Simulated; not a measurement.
**Ta2BrF3: what a guessed cell relaxes into**

The task: take a trial cell of Ta2BrF3 to zero force and stress.

Computed with an electronic-structure code (DFT PBE, scalar-relativistic, plane waves, PAW, unless a step's input says otherwise).

2 further runs of the same task are left out: 1 that didn't finish, 1 set aside as unsound or not needed.

**1. The starting structure**

Symmetry: P6/mmm, No. 191, hexagonal system. The conventional cell has a = 5.378 Å, b = 5.378 Å, c = 4.338 Å, α = 90.00°, β = 90.00°, γ = 120.00°. Ta (site symmetry -6m2) is surrounded by 6 F at 2.67 Å and 3 Br at 3.10 Å and 3 Ta at 3.10 Å. Br (site symmetry 6/mmm) has 6 Ta at 3.10 Å as nearest neighbours. F (site symmetry mmm) is surrounded by 4 Ta at 2.67 Å and 4 F at 2.69 Å.

As a file:

```
CELL_PARAMETERS angstrom
5.37756 0.00000 0.00000
-2.68878 4.65710 0.00000
0.00000 0.00000 4.33813
ATOMIC_POSITIONS crystal
Ta 0.33333 0.66667 0.00000
Ta 0.66667 0.33333 0.00000
Br 0.00000 0.00000 0.00000
F 0.50000 0.00000 0.50000
F 0.00000 0.50000 0.50000
F 0.50000 0.50000 0.50000
```

A structure generator made this guess: species swapped into a database cell of PrCo3Ni2 (P6/mmm, No. 191), with Br on the Pr sites, F on the Co sites and Ta on the Ni sites. Its size is a rough estimate.

**2. A first look at the guess**

The input, input.yaml:

```yaml
crystal:
  lattice:
    - [5.37755728, 0.0, 0.0]
    - [-2.68877864, 4.65710122, 0.0]
    - [0.0, 0.0, 4.33813302]
  atoms:
    - { symbol: Ta, position: [0.33333333, 0.66666667, 0.0] }
    - { symbol: Ta, position: [0.66666667, 0.33333333, 0.0] }
    - { symbol: Br, position: [0.0, 0.0, 0.0] }
    - { symbol: F, position: [0.5, 0.0, 0.5] }
    - { symbol: F, position: [0.0, 0.5, 0.5] }
    - { symbol: F, position: [0.5, 0.5, 0.5] }
basis:
  ecutwfc: 420
kpoints:
  mp_grid: { grid: [6, 6, 4] }
hamiltonian:
  xc: pbe
scf:
  occupations: { method: gaussian, width: 0.1 }
  lower_state_search: "off"
output:
  forces: true
  stress: true
  eigenvalues: true
```

On the command line:

```bash
dft run input.yaml --threads 1 --pin off --max-ram 2048MiB --backend cpu --events-out ev --progress --plain --runs-dir out
```

The program printed, cut to the lines that bear on the results:

```text
[...]
SCF converged after 7 iterations
Free energy (F): -25069.197102 eV
[...]
E sigma→0 (E₀):  -25069.190983 eV
Entropy (-TS):   -0.012238 eV (-2.040 meV/atom)
Fermi energy:    8.626785 eV
[...]
--- Forces (eV/Å), atoms counted from 1 ---
  atom   1  Ta    -0.00000000    -0.00000000     0.00000000
  atom   2  Ta    -0.00000000     0.00000000     0.00000000
  atom   3  Br     0.00000000     0.00000000     0.00000000
  atom   4  F      0.00000000     0.00000000     0.00000000
  atom   5  F      0.00000000     0.00000000     0.00000000
  atom   6  F      0.00000000     0.00000000     0.00000000
[...]
--- Stress (GPa, compression-positive) ---
      -15.776318       0.000000       0.000000
        0.000000     -15.776318       0.000000
        0.000000       0.000000     -26.613878
  P = ⅓ Tr σ = -19.3888 GPa (-193.888 kbar)
--- Band table (eV; the first three rows and the last of 21) ---
[...]
```

It took 2.1 s on 1 thread of Intel Xeon 6975P-C (Granite Rapids), shared host; peak memory 0.4 GiB.

From the probe: pressure -19.4 GPa, largest force 0.00 eV/Å, gap on this mesh none (metal). A guess like this is first relaxed loosely on the coarse mesh.

**3. Spin check on a coarse mesh**

input.yaml: that of step 2 with these lines changed.

```diff
@@ -6,4 +6,4 @@
   atoms:
-    - { symbol: Ta, position: [0.33333333, 0.66666667, 0.0] }
-    - { symbol: Ta, position: [0.66666667, 0.33333333, 0.0] }
+    - { symbol: Ta, position: [0.33333333, 0.66666667, 0.0], spin: 1.0 }
+    - { symbol: Ta, position: [0.66666667, 0.33333333, 0.0], spin: 1.0 }
     - { symbol: Br, position: [0.0, 0.0, 0.0] }
@@ -25 +25,4 @@
   eigenvalues: true
+  populations: true
+magnetization:
+  spin_polarized: true
```

On the command line:

```bash
dft run input.yaml --threads 1 --pin off --max-ram 2048MiB --backend cpu --events-out ev --progress --plain --runs-dir out
```

The program printed, cut to the lines that bear on the results:

```text
[...]
SCF converged after 17 iterations
Magnetization: -0.0000 μB (27.0000 up, 27.0000 down)
Absolute magnetization: 0.0000 μB (∫|ρ↑−ρ↓|, with the PAW one-centre terms)
Spin contamination: 0.0000 ħ² per cell (⟨S²⟩ above its minimum at these occupations)
[...]
        0.000000       0.000000     -26.613934
  P = ⅓ Tr σ = -19.3889 GPa (-193.889 kbar)
--- Band table (eV; the first three rows and the last of 42) ---
[...]
--- Löwdin populations: 6 sites ---
  site symbol       q [e]    m [muB]
     0     Ta     12.0274    -0.0000
     1     Ta     12.0274    -0.0000
     2     Br      7.1488     0.0000
     3      F      7.5100     0.0000
     4      F      7.5100     0.0000
     5      F      7.5100     0.0000
  spilling = 0.004937 (of n_electrons = 54.000000)
```

It took 8.3 s on 1 thread of Intel Xeon 6975P-C (Granite Rapids), shared host; peak memory 0.45 GiB.

Per atom:

```
atom  Löwdin electrons
 Ta1             12.03
 Ta2             12.03
 Br3              7.15
  F4              7.51
  F5              7.51
  F6              7.51
```

The Löwdin counts miss 0.27 of the 54 electrons, which the atomic orbitals do not span, so they are no charges.

The same cell is solved with trial moments on Ta. The largest site moment that stays is 0.00 μB and the cell's total 0.00 μB. The workflow keeps spin only above 0.25 μB on a site, so the next run goes without spin.

(Continued in part 2 of 3.)
